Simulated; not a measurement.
**YAlGe: relaxation and properties**

This session takes YAlGe and sets out to relax cell and atoms, compute bands, density of states and charges and compare with the cell as listed.

Program: an electronic-structure code. Level of theory: DFT r2SCAN, scalar-relativistic, plane waves, PAW. These are calculated values, not measurements.

## Step 1: Starting point

The structure is orthorhombic, space group Cmcm (No. 63). Conventional cell: a = 4.050 Å, b = 10.440 Å, c = 5.765 Å, α = 90.00°, β = 90.00°, γ = 90.00°. Y (site symmetry m2m) has 5 Ge at 2.94 to 3.09 Å and 4 Al at 3.18 Å in its first shell of neighbours. Around Al (site symmetry 2/m) lie 4 Ge at 2.72 Å and 2 Al at 2.88 Å. Ge (site symmetry m2m) has 4 Al at 2.72 Å and 5 Y at 2.94 to 3.09 Å in its first shell of neighbours.

Structure file:

```cif
data_structure
_symmetry_space_group_name_H-M 'Cmcm'
_symmetry_Int_Tables_number 63
_cell_length_a 4.0504
_cell_length_b 10.4400
_cell_length_c 5.7646
_cell_angle_alpha 90.000
_cell_angle_beta 90.000
_cell_angle_gamma 90.000
_cell_volume 243.76
loop_
_atom_site_label
_atom_site_type_symbol
_atom_site_symmetry_multiplicity
_atom_site_Wyckoff_symbol
_atom_site_fract_x
_atom_site_fract_y
_atom_site_fract_z
_atom_site_occupancy
Y1 Y 4 c 0.00000 0.30990 0.25000 1
Al1 Al 4 a 0.00000 0.00000 0.00000 1
Ge1 Ge 4 c 0.50000 0.10580 0.25000 1
```

The structure comes from the Crystallography Open Database.

## Step 2: A first look at the start

Contents of input.yaml:

```yaml
crystal:
  lattice:
    - [2.0252, -5.22, 0.0]
    - [2.0252, 5.22, 0.0]
    - [0.0, 0.0, 5.7646]
  atoms:
    - { symbol: "Y", position: [0.6901, 0.3099, 0.75] }
    - { symbol: "Y", position: [0.3099, 0.6901, 0.25] }
    - { symbol: Al, position: [0.0, 0.0, 0.5] }
    - { symbol: Al, position: [0.0, 0.0, 0.0] }
    - { symbol: Ge, position: [0.3942, 0.6058, 0.75] }
    - { symbol: Ge, position: [0.6058, 0.3942, 0.25] }
basis:
  ecutwfc: 500
kpoints:
  mp_grid: { grid: [6, 6, 4] }
hamiltonian:
  xc: r2scan
scf:
  occupations: { method: gaussian, width: 0.1 }
output:
  forces: true
  stress: true
  eigenvalues: true
```

Run with:

```
$ dft run input.yaml --threads 1 --pin off --max-ram 2560MiB --backend cpu --events-out ev --progress --plain --runs-dir out
```

The program printed, shortened:

```text
Warning: RAYON_NUM_THREADS=1 ignored (pool sized by the plan → 1); use --threads N
[...]
Pseudopotentials: kind: paw
Pseudopotential: Y, paw, valence charge 11, recommended cutoff 500 eV (meta_gga), Y.paw
Pseudopotential: Al, paw, valence charge 3, recommended cutoff 500 eV (meta_gga), Al.paw
Pseudopotential: Ge, paw, valence charge 14, recommended cutoff 500 eV (meta_gga), Ge.paw
Functional definition: r2SCAN
[...]
Crystal: 6 atoms, lattice volume = 121.881 Å³
Basis set: ecut = 500 eV, 3097 PW (Γ), exchange–correlation on 180×180×180 points (64 copies of the dense FFT grid, shifted against one another)
Bands: 34, of which v1, the nominal top of the filled ones, is band 28 counted from 1 (27 counted from 0)
Symmetry: 8 space group operations
Space group: Cmcm (ITA 63), of the structure as read, at distance tolerance 5.0e-5 Å
k-points: 39 of 144
[...]
SCF iter   1: F=—  HF=-17410.370141 eV  |F-HF|=—  |Δ(HF+E_count)|=         —  Δρ=6.42e-3  dr2=7.75e-2  dr2_τ=2.19e-2  ethr=1.77e-3  ⟨swp⟩=6.1  Hψ=5273  notcnv=0
[...]
SCF iter   8: F=-17410.472893 eV  HF=-17410.472893 eV  |F-HF|=5.31e-10  |Δ(HF+E_count)|=   8.23e-8  Δρ=2.04e-6  dr2=7.08e-9  dr2_τ=1.12e-10  ethr=1.79e-10  ⟨swp⟩=9.4  Hψ=5296  notcnv=0
[...]
SCF converged after 8 iterations
Free energy (F): -17410.472893 eV
[...]
E sigma→0 (E₀):  -17410.467685 eV
Entropy (-TS):   -0.010416 eV (-1.736 meV/atom)
Fermi energy:    10.739862 eV
[...]
--- Forces (eV/Å), atoms counted from 1 ---
  atom   1  Y      0.00000000    -0.00347895     0.00000000
  atom   2  Y      0.00000000     0.00347895     0.00000000
  atom   3  Al    -0.00000000     0.00000000     0.00000000
  atom   4  Al    -0.00000000     0.00000000     0.00000000
  atom   5  Ge     0.00000000    -0.03157363     0.00000000
  atom   6  Ge     0.00000000     0.03157363     0.00000000
[...]
--- Stress (GPa, compression-positive) ---
       -0.368177       0.000000       0.000000
        0.000000       0.019180       0.000000
        0.000000       0.000000      -0.487114
  P = ⅓ Tr σ = -0.2787 GPa (-2.787 kbar)
--- Band table (eV; the first three rows and the last of 39) ---
[...]
```

Run time: 26 s. Hardware: 1 thread of Arm Neoverse V1, shared host; peak memory 0.86 GiB.

The probe gives pressure -0.3 GPa, largest force 0.03 eV/Å, gap on this mesh none (metal). The gap decides the next run's mesh: 10×10×6 points.

## Step 3: Full relaxation

input.yaml: that of step 2 with these lines changed.

```diff
@@ -15,3 +15,3 @@
 kpoints:
-  mp_grid: { grid: [6, 6, 4] }
+  mp_grid: { grid: [10, 10, 6] }
 hamiltonian:
@@ -24 +24,10 @@
   eigenvalues: true
+  write_density: true
+  write_potential: true
+  elf: true
+  volumetric_format: npy
+relax:
+  adjacent_minimum: "off"
+  f_tol: 0.005
+  max_steps: 80
+  cell: { stress_tol: 0.05 }
```

Run with:

```
$ dft run input.yaml --threads 1 --pin off --max-ram 2560MiB --backend cpu --events-out ev --progress --plain --runs-dir out
```

The program printed, shortened:

```text
Warning: RAYON_NUM_THREADS=1 ignored (pool sized by the plan → 1); use --threads N
[...]
[... 5 set-up lines as earlier in the session ...]
[...]
Crystal: 6 atoms, lattice volume = 121.881 Å³
Basis set: ecut = 500 eV, 3097 PW (Γ), exchange–correlation on 180×180×180 points (64 copies of the dense FFT grid, shifted against one another)
Bands: 34, of which v1, the nominal top of the filled ones, is band 28 counted from 1 (27 counted from 0)
[... 2 set-up lines as earlier in the session ...]
k-points: 124 of 600
[...]
        0.000000       0.000000       0.025771
  P = ⅓ Tr σ = 0.0099 GPa (0.099 kbar)
--- Band table (eV; the first three rows and the last of 124) ---
[...]
--- Relaxed structure (3 steps of the walk, 3 accepted, 1 SCFs on fresh bases) ---
  F+E_penalty+E_count = -17410.47890685 eV   max|allowed force component| = 2.253e-3 eV/Å   (the final SCF, on the basis selected at the relaxed cell)
  cell:  # Å, volume = 121.5926 Å³
    - [2.016491122601218, -5.232700133822153, 0.0]
    - [2.016491122601218, 5.232700133822153, 0.0]
    - [0.0, 0.0, 5.7617596923200445]
  atoms:
    - { symbol: Y, position: [0.6900683639485021, 0.30993163605149787, 0.7499999999999999] }
    - { symbol: Y, position: [0.30993163605149787, 0.6900683639485021, 0.25] }
    - { symbol: Al, position: [-6.923385520341663e-20, 6.923385520341663e-20, 0.5] }
    - { symbol: Al, position: [-6.923385520341663e-20, 6.923385520341663e-20, -1.3920667698736223e-36] }
    - { symbol: Ge, position: [0.3952547344534645, 0.6047452655465355, 0.7499999999999999] }
    - { symbol: Ge, position: [0.6047452655465355, 0.3952547344534645, 0.25] }
```

Run time: 4.9 min. Hardware: 1 thread of Arm Neoverse V1, shared host; peak memory 1.1 GiB.

Relaxation path:

| step | energy from step 1 (eV/cell) | largest force component (eV/Å) | pressure (GPa) | volume (Å³) |
| --- | --- | --- | --- | --- |
| 1 | 0.0000 | 0.0790 | -0.20 | 121.88 |
| 2 | -0.0016 | 0.0369 | -0.02 | 121.65 |
| 3 | -0.0021 | 0.0022 | 0.01 | 121.59 |
| 4 | -0.0020 | 0.0023 | 0.01 | 121.59 |

Step 1 is the start. Step 4 repeats the geometry before it on a plane-wave basis chosen anew for that cell, so its energy need not be comparable with the rows above.

Lengths and angles in the start's conventional setting:

|  | before | after | change |
| --- | --- | --- | --- |
| a (Å) | 4.050 | 4.033 | -0.4 % |
| b (Å) | 10.440 | 10.465 | +0.2 % |
| c (Å) | 5.765 | 5.762 | 0.0 % |
| volume (Å³/atom) | 20.31 | 20.27 | -0.2 % |
| shortest distance (Å) | 2.720 | 2.710 | -0.4 % |
| space group (0.01 Å) | Cmcm | Cmcm | same |

The run keeps the 8 symmetry operations of the start, so it could not have lowered the symmetry.

Axes a, b and c in the maps are those of this run's conventional cell (a, b, c = 4.033, 10.465, 5.762 Å).

Density in a lattice plane of the grid's cell (edges 10.47 and 5.76 Å, at 0.000 of the third edge), which holds Y and Al and Ge.

Values in e/Å³, 6 rows by 12 columns:
```
0.20 0.15 0.10 1.43 3.04 0.24 0.28 3.51 0.76 0.14 0.10 0.18
0.20 0.15 0.10 1.43 3.03 0.22 0.28 3.53 0.75 0.14 0.10 0.18
0.06 0.19 0.11 0.10 0.19 0.18 0.13 0.18 0.19 0.10 0.11 0.19
0.20 0.18 0.10 0.14 0.75 3.53 0.28 0.22 3.03 1.43 0.10 0.15
0.20 0.18 0.10 0.14 0.76 3.51 0.28 0.24 3.04 1.43 0.10 0.15
0.06 0.19 0.11 0.10 0.19 0.16 0.13 0.16 0.19 0.10 0.11 0.19
```
Columns run along the first of these edges and rows up along the second, over one cell in 12 and 6 even steps from the bottom left corner. Atoms in the plane (fractional): Y at (0.31, 0.75), Y at (0.69, 0.25), Al at (0.00, 0.50), Al at (0.00, 0.00), Ge at (0.60, 0.75), Ge at (0.40, 0.25).

ELF in the same plane.

Ten even steps from ' ' (0.02) to '@' (0.85):
```
  ..++**--  ::**++..  ::==++++++####++--**%%%%::
**==--::  ::@@@@@@%%..--**==....==##**--==##%%%%
**==::..  ==@@**##@@----**::    --****----**%%%%
++==--::  ::@@@@@@%%..--**==....==##**--==##%%%%
  ..++**--  ::**++..  ::==++++++####++--**%%%%::
..  **%%**::....::====--::--====::....::**%%**  
  ::%%%%**--++####++++++==::  ..++**::  --**++..
++%%%%##==--**##==....==**--..%%@@@@@@::  ::--==
**%%%%**----****--    ::**----@@##**@@==  ..::==
**%%%%##==--**##==....==**--..%%@@@@@@::  ::--==
  ::%%%%**--++####++++++==::  ..++**::  --**++..
..  **%%**::....::====--::--====::....::**%%**  
```
Columns run along the first of these edges and rows up along the second, over one cell in 24 and 12 even steps from the bottom left corner. Atoms in the plane (fractional): Y at (0.31, 0.75), Y at (0.69, 0.25), Al at (0.00, 0.50), Al at (0.00, 0.00), Ge at (0.60, 0.75), Ge at (0.40, 0.25).

Both are smooth fields of the valence electrons: close to the nuclei they are not physical.

Maxima of ELF outside the ion cores: 0.78 beside Al, off the lines to its neighbours, 1.1 Å from Al; 0.70 beside Ge, off the lines to its neighbours, 1.3 Å from Ge; 0.59 on the Ge–Y line, 1.3 Å from Ge.

(Part 1 of 2 ends here.)
